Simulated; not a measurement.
**GeCl+ (triplet): PBE, BLYP, r2SCAN, B97M-V, PBE0, B3LYP, wB97M-V, B2PLYP over vertical gaps between states, def2-QZVPP**

Aim: run GeCl+ (triplet) with these functionals over vertical gaps between states, and hold them against the top wave-function level at the same points.

Program: an electronic-structure code, Gaussian basis. Level of theory: def2-QZVPP, all electrons in the functionals, frozen cores in the correlation of double hybrids and RPA. These are calculated values, not measurements.

To be run: PBE, BLYP, r2SCAN, B97M-V, PBE0, B3LYP, wB97M-V, B2PLYP, at charge 1, triplet; charge 1, singlet; charge 1, quintet.

6 further runs of the same task are left out: 6 set aside as unsound or not needed.

### 1 The geometry

The geometry is a PBE0/def2-TZVP stationary point (not a proven minimum). No spin-orbit coupling is included. The filled d shell of Ge may be among the frozen orbitals whatever the setting's name suggests.

2 atoms, charge 1, spin multiplicity 3.

Atoms are counted from 1 here; the program's logs count them from 0.

Bond lengths: Ge1–Cl2 2.121 Å.

No dispersion term is added; B97M-V, wB97M-V hold VV10 nonlocal correlation. B3LYP takes the VWN-RPA correlation.

The geometry shown and the zero of energy belong to the point charge 1, triplet. The yardstick, RCCSD(T), and other wave-function levels (R restricted, U unrestricted, valence and pair active spaces) come from earlier runs.

### 2 PBE, charge 1, triplet

Contents of in.yaml:

```yaml
crystal:
  periodic: [false, false, false]
  atoms:
    - {symbol: Ge, position_ang: [0.000000, 0.000000, 0.000000]}
    - {symbol: Cl, position_ang: [0.000000, 0.000000, 2.120600]}
basis:
  gaussian: {orbitals: "def2-QZVPP.json"}
total_charge: 1
magnetization: {spin_polarized: true, initial_magnetization: 2}
hamiltonian: {xc: {name: PBE}}
output: {orbitals: {seedname: orbitals}}
```

Run with:

```bash
> dft run in.yaml --threads 1 --pin off --events-out ev --progress --plain --max-ram 2393MiB
```

The log of the run:

```text
Functional definition: PBE
  name "PBE"
  cite "Perdew, Burke & Ernzerhof, Phys. Rev. Lett. 77, 3865 (1996) doi:10.1103/PhysRevLett.77.3865"
  parent pbe
  parameter kappa = 0.804
  parameter beta = 0.06672455060314922
  exchange = pbe_x(kappa = kappa, mu = beta*pi^2/3)
  correlation = pbe_c(beta = beta)
831 factors; their error is unknown
mean field evaluation 1: about -69011.0945 eV, gradient 3.8e1 eV
mean field evaluation 2: about -68937.8579 eV, gradient 1.1e2 eV
mean field evaluation 4: about -69013.8994 eV, gradient 2.4e1 eV
mean field evaluation 8: about -69018.0161 eV, gradient 2.8e-1 eV
mean field evaluation 16: about -69018.0076 eV, gradient 1.8e-5 eV
mean field evaluation 32: about -69017.0228 eV, gradient 8.5e-2 eV
mean field evaluation 64: about -69015.9767 eV, gradient 1.5e1 eV
mean field -69018.00764171 eV, -2536.3649987471 hartree, gradient 1.7e-5 eV, S^2 2.003941; 11 other end points of the search recorded, 0 dependent functions left out
reference -69018.00767869 eV, -2536.3650001059 hartree; 25, 23 occupied and 134, 136 virtual orbitals, 831 factors
Total energy: -69018.00767869 eV, -2536.3650001059 hartree
```

Wall time 15 s (1 thread of Arm Neoverse V2, shared host); peak memory 0.32 GiB.

From the report: ⟨S²⟩ of the determinant 2.004 (pure triplet: 2.00).

### 3 PBE, charge 1, singlet

Changes to in.yaml since step 2:

```diff
@@ -8,3 +8,2 @@
 total_charge: 1
-magnetization: {spin_polarized: true, initial_magnetization: 2}
 hamiltonian: {xc: {name: PBE}}
```

The command is unchanged.

The log of the run:

```text
Functional definition: PBE
  name "PBE"
  cite "Perdew, Burke & Ernzerhof, Phys. Rev. Lett. 77, 3865 (1996) doi:10.1103/PhysRevLett.77.3865"
  parent pbe
  parameter kappa = 0.804
  parameter beta = 0.06672455060314922
  exchange = pbe_x(kappa = kappa, mu = beta*pi^2/3)
  correlation = pbe_c(beta = beta)
831 factors; their error is unknown
mean field evaluation 1: about -69014.8195 eV, gradient 5.4e1 eV
mean field evaluation 2: about -68899.5935 eV, gradient 1.7e2 eV
mean field evaluation 4: about -69021.2127 eV, gradient 1.9e1 eV
mean field evaluation 8: about -69022.0589 eV, gradient 1.6e-1 eV
mean field evaluation 16: about -69022.0503 eV, gradient 1.4e-5 eV
mean field -69022.05027389 eV, -2536.5135627396 hartree, gradient 1.0e-5 eV, S^2 0.000000; 0 other end points of the search recorded, 0 dependent functions left out
reference -69022.05030716 eV, -2536.5135639620 hartree; 24, 24 occupied and 135, 135 virtual orbitals, 831 factors
Total energy: -69022.05030716 eV, -2536.5135639620 hartree
```

It took 1.6 s on 1 thread of Arm Neoverse V2, shared host.

From charge 1, triplet: -93.2 kcal/mol.

### 4 PBE, charge 1, quintet

Changes to in.yaml since step 3:

```diff
@@ -8,2 +8,3 @@
 total_charge: 1
+magnetization: {spin_polarized: true, initial_magnetization: 4}
 hamiltonian: {xc: {name: PBE}}
```

The command is unchanged.

The log of the run:

```text
Functional definition: PBE
  name "PBE"
  cite "Perdew, Burke & Ernzerhof, Phys. Rev. Lett. 77, 3865 (1996) doi:10.1103/PhysRevLett.77.3865"
  parent pbe
  parameter kappa = 0.804
  parameter beta = 0.06672455060314922
  exchange = pbe_x(kappa = kappa, mu = beta*pi^2/3)
  correlation = pbe_c(beta = beta)
831 factors; their error is unknown
mean field evaluation 1: about -69011.4167 eV, gradient 2.2e1 eV
mean field evaluation 2: about -69009.3686 eV, gradient 3.1e1 eV
mean field evaluation 4: about -69013.1659 eV, gradient 2.3e0 eV
mean field evaluation 8: about -69013.1736 eV, gradient 1.1e-1 eV
mean field evaluation 16: about -69012.8655 eV, gradient 8.0e0 eV
mean field -69013.17358768 eV, -2536.1873505380 hartree, gradient 6.3e-5 eV, S^2 6.003971; 1 other end points of the search recorded, 0 dependent functions left out
reference -69013.17362561 eV, -2536.1873519320 hartree; 26, 22 occupied and 133, 137 virtual orbitals, 831 factors
Total energy: -69013.17362561 eV, -2536.1873519320 hartree
```

Wall time 4.3 s (1 thread of Arm Neoverse V2, shared host); peak memory 0.26 GiB.

From the report: ⟨S²⟩ of the determinant 6.004 (pure quintet: 6.00).

From charge 1, triplet: +111.5 kcal/mol.

### 5 BLYP, charge 1, triplet

Changes to in.yaml since step 4:

```diff
@@ -8,4 +8,3 @@
 total_charge: 1
-magnetization: {spin_polarized: true, initial_magnetization: 4}
-hamiltonian: {xc: {name: PBE}}
-output: {orbitals: {seedname: orbitals}}
+magnetization: {spin_polarized: true, initial_magnetization: 2}
+hamiltonian: {xc: {name: BLYP}}
```

The command is unchanged.

The log of the run (excerpt; [...] marks lines left out):

```text
Functional definition: BLYP
  name "BLYP"
  cite "Becke, Phys. Rev. A 38, 3098 (1988) doi:10.1103/PhysRevA.38.3098"
  cite "Lee, Yang & Parr, Phys. Rev. B 37, 785 (1988) doi:10.1103/PhysRevB.37.785"
[...]
831 factors; their error is unknown
[...]
mean field -69033.47208844 eV, -2536.9333066821 hartree, gradient 7.2e-6 eV, S^2 2.002958; 11 other end points of the search recorded, 0 dependent functions left out
reference -69033.47234816 eV, -2536.9333162269 hartree; 25, 23 occupied and 134, 136 virtual orbitals, 831 factors
Total energy: -69033.47234816 eV, -2536.9333162269 hartree
```

Wall time 17 s (1 thread of Arm Neoverse V2, shared host); peak memory 0.32 GiB.

From the report: ⟨S²⟩ of the determinant 2.003 (pure triplet: 2.00).

### 6 BLYP, charge 1, singlet

Changes to in.yaml since step 5:

```diff
@@ -8,3 +8,2 @@
 total_charge: 1
-magnetization: {spin_polarized: true, initial_magnetization: 2}
 hamiltonian: {xc: {name: BLYP}}
```

Launched as before.

The log of the run:

```text
Functional definition: BLYP
  name "BLYP"
  cite "Becke, Phys. Rev. A 38, 3098 (1988) doi:10.1103/PhysRevA.38.3098"
  cite "Lee, Yang & Parr, Phys. Rev. B 37, 785 (1988) doi:10.1103/PhysRevB.37.785"
  parameter beta = 0.0042
  parameter a = 0.04918
  parameter b = 0.132
  parameter c = 0.2533
  parameter d = 0.349
  exchange = b88_x(beta = beta)
  correlation = lyp_c(a = a, b = b, c = c, d = d)
831 factors; their error is unknown
mean field evaluation 1: about -69029.9673 eV, gradient 5.7e1 eV
mean field evaluation 2: about -68910.4953 eV, gradient 1.7e2 eV
mean field evaluation 4: about -69036.6318 eV, gradient 2.0e1 eV
mean field evaluation 8: about -69037.6479 eV, gradient 1.7e-1 eV
mean field evaluation 16: about -69037.6385 eV, gradient 1.3e-5 eV
mean field -69037.63845841 eV, -2537.0864179547 hartree, gradient 8.7e-6 eV, S^2 0.000000; 0 other end points of the search recorded, 0 dependent functions left out
reference -69037.63871775 eV, -2537.0864274852 hartree; 24, 24 occupied and 135, 135 virtual orbitals, 831 factors
Total energy: -69037.63871775 eV, -2537.0864274852 hartree
```

It took 1.9 s on 1 thread of Arm Neoverse V2, shared host.

From charge 1, triplet: -96.1 kcal/mol.

### 7 BLYP, charge 1, quintet

Changes to in.yaml since step 6:

```diff
@@ -8,2 +8,3 @@
 total_charge: 1
+magnetization: {spin_polarized: true, initial_magnetization: 4}
 hamiltonian: {xc: {name: BLYP}}
```

The command is unchanged.

The log of the run:

```text
Functional definition: BLYP
  name "BLYP"
  cite "Becke, Phys. Rev. A 38, 3098 (1988) doi:10.1103/PhysRevA.38.3098"
  cite "Lee, Yang & Parr, Phys. Rev. B 37, 785 (1988) doi:10.1103/PhysRevB.37.785"
  parameter beta = 0.0042
  parameter a = 0.04918
  parameter b = 0.132
  parameter c = 0.2533
  parameter d = 0.349
  exchange = b88_x(beta = beta)
  correlation = lyp_c(a = a, b = b, c = c, d = d)
831 factors; their error is unknown
mean field evaluation 1: about -69026.6352 eV, gradient 2.2e1 eV
mean field evaluation 2: about -69024.2846 eV, gradient 3.2e1 eV
mean field evaluation 4: about -69028.4026 eV, gradient 2.3e0 eV
mean field evaluation 8: about -69028.4090 eV, gradient 1.1e-1 eV
mean field evaluation 16: about -69025.1842 eV, gradient 9.3e0 eV
mean field -69028.40896380 eV, -2536.7472402834 hartree, gradient 5.3e-5 eV, S^2 6.003180; 2 other end points of the search recorded, 0 dependent functions left out
reference -69028.40921902 eV, -2536.7472496627 hartree; 26, 22 occupied and 133, 137 virtual orbitals, 831 factors
Total energy: -69028.40921902 eV, -2536.7472496627 hartree
```

It took 4.6 s on 1 thread of Arm Neoverse V2, shared host; peak memory 0.28 GiB.

From the report: ⟨S²⟩ of the determinant 6.003 (pure quintet: 6.00).

From charge 1, triplet: +116.8 kcal/mol.

### 8 r2SCAN, charge 1, triplet

Changes to in.yaml since step 7:

```diff
@@ -8,3 +8,3 @@
 total_charge: 1
-magnetization: {spin_polarized: true, initial_magnetization: 4}
-hamiltonian: {xc: {name: BLYP}}
+magnetization: {spin_polarized: true, initial_magnetization: 2}
+hamiltonian: {xc: {name: r2SCAN}}
```

Same command.

The log of the run (excerpt; [...] marks lines left out):

```text
Functional definition: r2SCAN
  name "r2SCAN"
  cite "Furness, Kaplan, Ning, Perdew & Sun, J. Phys. Chem. Lett. 11, 8208 (2020) doi:10.1021/acs.jpclett.0c02405"
  cite "Furness, Kaplan, Ning, Perdew & Sun, J. Phys. Chem. Lett. 11, 9248 (2020) doi:10.1021/acs.jpclett.0c03077"
  parent r2scan
[...]
831 factors; their error is unknown
[...]
mean field -69030.31586080 eV, -2536.8173174558 hartree, gradient 3.4e-5 eV, S^2 2.007860; 10 other end points of the search recorded, 0 dependent functions left out
reference -69030.31587533 eV, -2536.8173179896 hartree; 25, 23 occupied and 134, 136 virtual orbitals, 831 factors
Total energy: -69030.31587533 eV, -2536.8173179896 hartree
```

Run time: 38 s. Hardware: 1 thread of Arm Neoverse V2, shared host; peak memory 0.36 GiB.

From the report: ⟨S²⟩ of the determinant 2.008 (pure triplet: 2.00).

### 9 r2SCAN, charge 1, singlet

Changes to in.yaml since step 8:

```diff
@@ -8,3 +8,2 @@
 total_charge: 1
-magnetization: {spin_polarized: true, initial_magnetization: 2}
 hamiltonian: {xc: {name: r2SCAN}}
```

Same command.

The log of the run:

```text
Functional definition: r2SCAN
  name "r2SCAN"
  cite "Furness, Kaplan, Ning, Perdew & Sun, J. Phys. Chem. Lett. 11, 8208 (2020) doi:10.1021/acs.jpclett.0c02405"
  cite "Furness, Kaplan, Ning, Perdew & Sun, J. Phys. Chem. Lett. 11, 9248 (2020) doi:10.1021/acs.jpclett.0c03077"
  parent r2scan
  parameter k0 = 0.174
  parameter k1 = 0.065
  parameter a1 = 4.9479
  exchange = r2scan_x(k0 = k0, k1 = k1, a1 = a1)
  correlation = r2scan_c
831 factors; their error is unknown
mean field evaluation 1: about -69028.0641 eV, gradient 4.9e1 eV
mean field evaluation 2: about -68928.4807 eV, gradient 1.6e2 eV
mean field evaluation 4: about -69033.8541 eV, gradient 1.4e1 eV
mean field evaluation 8: about -69034.2096 eV, gradient 1.0e-1 eV
mean field evaluation 16: about -69034.1997 eV, gradient 2.7e-5 eV
mean field -69034.19970700 eV, -2536.9600461711 hartree, gradient 2.7e-5 eV, S^2 0.000000; 0 other end points of the search recorded, 0 dependent functions left out
reference -69034.19971754 eV, -2536.9600465583 hartree; 24, 24 occupied and 135, 135 virtual orbitals, 831 factors
Total energy: -69034.19971754 eV, -2536.9600465583 hartree
```

It took 4.3 s on 1 thread of Arm Neoverse V2, shared host.

From charge 1, triplet: -89.6 kcal/mol.

### 10 r2SCAN, charge 1, quintet

Changes to in.yaml since step 9:

```diff
@@ -8,2 +8,3 @@
 total_charge: 1
+magnetization: {spin_polarized: true, initial_magnetization: 4}
 hamiltonian: {xc: {name: r2SCAN}}
```

The command is unchanged.

The log of the run:

```text
Functional definition: r2SCAN
  name "r2SCAN"
  cite "Furness, Kaplan, Ning, Perdew & Sun, J. Phys. Chem. Lett. 11, 8208 (2020) doi:10.1021/acs.jpclett.0c02405"
  cite "Furness, Kaplan, Ning, Perdew & Sun, J. Phys. Chem. Lett. 11, 9248 (2020) doi:10.1021/acs.jpclett.0c03077"
  parent r2scan
  parameter k0 = 0.174
  parameter k1 = 0.065
  parameter a1 = 4.9479
  exchange = r2scan_x(k0 = k0, k1 = k1, a1 = a1)
  correlation = r2scan_c
831 factors; their error is unknown
mean field evaluation 1: about -69024.3914 eV, gradient 1.9e1 eV
mean field evaluation 2: about -69024.1896 eV, gradient 2.1e1 eV
mean field evaluation 4: about -69025.8666 eV, gradient 2.4e0 eV
mean field evaluation 8: about -69025.8746 eV, gradient 2.0e-1 eV
mean field evaluation 16: about -69025.4531 eV, gradient 8.7e0 eV
mean field -69025.87462603 eV, -2536.6541050884 hartree, gradient 6.2e-5 eV, S^2 6.008371; 1 other end points of the search recorded, 0 dependent functions left out
reference -69025.87464059 eV, -2536.6541056233 hartree; 26, 22 occupied and 133, 137 virtual orbitals, 831 factors
Total energy: -69025.87464059 eV, -2536.6541056233 hartree
```

Wall time 12 s (1 thread of Arm Neoverse V2, shared host); peak memory 0.29 GiB.

From the report: ⟨S²⟩ of the determinant 6.008 (pure quintet: 6.00).

From charge 1, triplet: +102.4 kcal/mol.

### 11 B97M-V, charge 1, triplet

Changes to in.yaml since step 10:

```diff
@@ -8,3 +8,3 @@
 total_charge: 1
-magnetization: {spin_polarized: true, initial_magnetization: 4}
-hamiltonian: {xc: {name: r2SCAN}}
+magnetization: {spin_polarized: true, initial_magnetization: 2}
+hamiltonian: {xc: {name: B97M-V}}
```

Launched as before.

The log of the run (excerpt; [...] marks lines left out):

```text
Functional definition: B97M-V
  name "B97M-V"
  cite "Mardirossian & Head-Gordon, J. Chem. Phys. 142, 074111 (2015) doi:10.1063/1.4907719"
  cite "Becke, J. Chem. Phys. 107, 8554 (1997) doi:10.1063/1.475007"
  cite "Vydrov & Van Voorhis, J. Chem. Phys. 133, 244103 (2010) doi:10.1063/1.3521275"
  # Of w^i u^j: cxij and so on, Table III.
[...]
  gx(w, u) = cx00 + cx01*u + cx02*u^2 + (cx10 + cx11*u)*w
  gss(w, u) = css00 + css02*u^2 + css10*w + (css32*w^3 + css42*w^4)*u^2
  gos(w, u) = cos00 + cos01*u + cos03*u^3 + cos10*w + cos32*w^3*u^2
[...]
      + integral(e_c_pw_mod_opposite_spin*gos(b97_w_opposite, b97_u_opposite)) + vv10(b, c)
831 factors; their error is unknown
[...]
mean field -69017.37636112 eV, -2536.3417996131 hartree, gradient 1.3e-5 eV, S^2 2.004141; 11 other end points of the search recorded, 0 dependent functions left out
reference -69017.37641433 eV, -2536.3418015687 hartree; 25, 23 occupied and 134, 136 virtual orbitals, 831 factors
Total energy: -69017.37641433 eV, -2536.3418015687 hartree
```

Run time: 52 s. Hardware: 1 thread of Arm Neoverse V2, shared host; peak memory 0.42 GiB.

From the report: ⟨S²⟩ of the determinant 2.004 (pure triplet: 2.00).

### 12 B97M-V, charge 1, singlet

Changes to in.yaml since step 11:

```diff
@@ -8,3 +8,2 @@
 total_charge: 1
-magnetization: {spin_polarized: true, initial_magnetization: 2}
 hamiltonian: {xc: {name: B97M-V}}
```

The command is unchanged.

The log of the run (excerpt; [...] marks lines left out):

```text
Functional definition: B97M-V
  name "B97M-V"
  cite "Mardirossian & Head-Gordon, J. Chem. Phys. 142, 074111 (2015) doi:10.1063/1.4907719"
  cite "Becke, J. Chem. Phys. 107, 8554 (1997) doi:10.1063/1.475007"
  cite "Vydrov & Van Voorhis, J. Chem. Phys. 133, 244103 (2010) doi:10.1063/1.3521275"
  # Of w^i u^j: cxij and so on, Table III.
[...]
  gx(w, u) = cx00 + cx01*u + cx02*u^2 + (cx10 + cx11*u)*w
  gss(w, u) = css00 + css02*u^2 + css10*w + (css32*w^3 + css42*w^4)*u^2
  gos(w, u) = cos00 + cos01*u + cos03*u^3 + cos10*w + cos32*w^3*u^2
[...]
      + integral(e_c_pw_mod_opposite_spin*gos(b97_w_opposite, b97_u_opposite)) + vv10(b, c)
831 factors; their error is unknown
[...]
mean field -69021.49636837 eV, -2536.4932070870 hartree, gradient 6.2e-5 eV, S^2 0.000000; 0 other end points of the search recorded, 0 dependent functions left out
reference -69021.49641672 eV, -2536.4932088639 hartree; 24, 24 occupied and 135, 135 virtual orbitals, 831 factors
Total energy: -69021.49641672 eV, -2536.4932088639 hartree
```

It took 5.5 s on 1 thread of Arm Neoverse V2, shared host.

From charge 1, triplet: -95.0 kcal/mol.

### 13 B97M-V, charge 1, quintet

Changes to in.yaml since step 12:

```diff
@@ -8,2 +8,3 @@
 total_charge: 1
+magnetization: {spin_polarized: true, initial_magnetization: 4}
 hamiltonian: {xc: {name: B97M-V}}
```

Same command.

The log of the run (excerpt; [...] marks lines left out):

```text
Functional definition: B97M-V
  name "B97M-V"
  cite "Mardirossian & Head-Gordon, J. Chem. Phys. 142, 074111 (2015) doi:10.1063/1.4907719"
  cite "Becke, J. Chem. Phys. 107, 8554 (1997) doi:10.1063/1.475007"
  cite "Vydrov & Van Voorhis, J. Chem. Phys. 133, 244103 (2010) doi:10.1063/1.3521275"
  # Of w^i u^j: cxij and so on, Table III.
[...]
  gx(w, u) = cx00 + cx01*u + cx02*u^2 + (cx10 + cx11*u)*w
  gss(w, u) = css00 + css02*u^2 + css10*w + (css32*w^3 + css42*w^4)*u^2
  gos(w, u) = cos00 + cos01*u + cos03*u^3 + cos10*w + cos32*w^3*u^2
[...]
      + integral(e_c_pw_mod_opposite_spin*gos(b97_w_opposite, b97_u_opposite)) + vv10(b, c)
831 factors; their error is unknown
[...]
mean field -69012.46104309 eV, -2536.1611650073 hartree, gradient 5.8e-6 eV, S^2 6.005507; 1 other end points of the search recorded, 0 dependent functions left out
reference -69012.46109703 eV, -2536.1611669894 hartree; 26, 22 occupied and 133, 137 virtual orbitals, 831 factors
Total energy: -69012.46109703 eV, -2536.1611669894 hartree
```

It took 15 s on 1 thread of Arm Neoverse V2, shared host; peak memory 0.34 GiB.

From the report: ⟨S²⟩ of the determinant 6.006 (pure quintet: 6.00).

From charge 1, triplet: +113.3 kcal/mol.

### 14 PBE0, charge 1, triplet

Changes to in.yaml since step 13:

```diff
@@ -8,3 +8,4 @@
 total_charge: 1
-magnetization: {spin_polarized: true, initial_magnetization: 4}
-hamiltonian: {xc: {name: B97M-V}}
+magnetization: {spin_polarized: true, initial_magnetization: 2}
+hamiltonian: {xc: {name: PBE0}}
+output: {orbitals: {seedname: orbitals}}
```

Launched as before.

The log of the run:

```text
Functional definition: PBE0
  name "PBE0"
  cite "Adamo & Barone, J. Chem. Phys. 110, 6158 (1999) doi:10.1063/1.478522"
  cite "Perdew, Burke & Ernzerhof, Phys. Rev. Lett. 77, 3865 (1996) doi:10.1103/PhysRevLett.77.3865"
  parent pbe
  parameter a = 0.25
  parameter kappa = 0.804
  parameter beta = 0.06672455060314922
  exchange = (1 - a)*pbe_x(kappa = kappa, mu = beta*pi^2/3) + a*exact_x
  correlation = pbe_c(beta = beta)
914 factors; their error is unknown
mean field evaluation 1: about -69014.9310 eV, gradient 3.2e1 eV
mean field evaluation 2: about -68980.0027 eV, gradient 8.1e1 eV
mean field evaluation 4: about -69019.9531 eV, gradient 5.9e0 eV
mean field evaluation 8: about -69020.0879 eV, gradient 5.4e-2 eV
mean field evaluation 16: about -69020.2461 eV, gradient 5.0e-5 eV
mean field -69020.24614621 eV, -2536.4472622702 hartree, gradient 2.3e-5 eV, S^2 2.007577; 2 other end points of the search recorded, 0 dependent functions left out
reference -69020.24617414 eV, -2536.4472632965 hartree; 25, 23 occupied and 134, 136 virtual orbitals, 914 factors
Total energy: -69020.24617414 eV, -2536.4472632965 hartree
```

Run time: 8.5 s. Hardware: 1 thread of Arm Neoverse V2, shared host; peak memory 0.36 GiB.

From the report: ⟨S²⟩ of the determinant 2.008 (pure triplet: 2.00).

### 15 PBE0, charge 1, singlet

Changes to in.yaml since step 14:

```diff
@@ -8,3 +8,2 @@
 total_charge: 1
-magnetization: {spin_polarized: true, initial_magnetization: 2}
 hamiltonian: {xc: {name: PBE0}}
```

Launched as before.

The log of the run:

```text
Functional definition: PBE0
  name "PBE0"
  cite "Adamo & Barone, J. Chem. Phys. 110, 6158 (1999) doi:10.1063/1.478522"
  cite "Perdew, Burke & Ernzerhof, Phys. Rev. Lett. 77, 3865 (1996) doi:10.1103/PhysRevLett.77.3865"
  parent pbe
  parameter a = 0.25
  parameter kappa = 0.804
  parameter beta = 0.06672455060314922
  exchange = (1 - a)*pbe_x(kappa = kappa, mu = beta*pi^2/3) + a*exact_x
  correlation = pbe_c(beta = beta)
914 factors; their error is unknown
mean field evaluation 1: about -69018.3356 eV, gradient 4.6e1 eV
mean field evaluation 2: about -68955.7824 eV, gradient 1.4e2 eV
mean field evaluation 4: about -69023.8802 eV, gradient 8.1e0 eV
mean field evaluation 8: about -69023.9952 eV, gradient 2.7e-2 eV
mean field evaluation 16: about -69024.1535 eV, gradient 5.2e-5 eV
mean field -69024.15353844 eV, -2536.5908562862 hartree, gradient 5.2e-5 eV, S^2 0.000000; 0 other end points of the search recorded, 0 dependent functions left out
reference -69024.15356333 eV, -2536.5908572007 hartree; 24, 24 occupied and 135, 135 virtual orbitals, 914 factors
Total energy: -69024.15356333 eV, -2536.5908572007 hartree
```

Wall time 2.5 s (1 thread of Arm Neoverse V2, shared host); peak memory 0.28 GiB.

From charge 1, triplet: -90.1 kcal/mol.

(Part 1 of 2 ends here.)
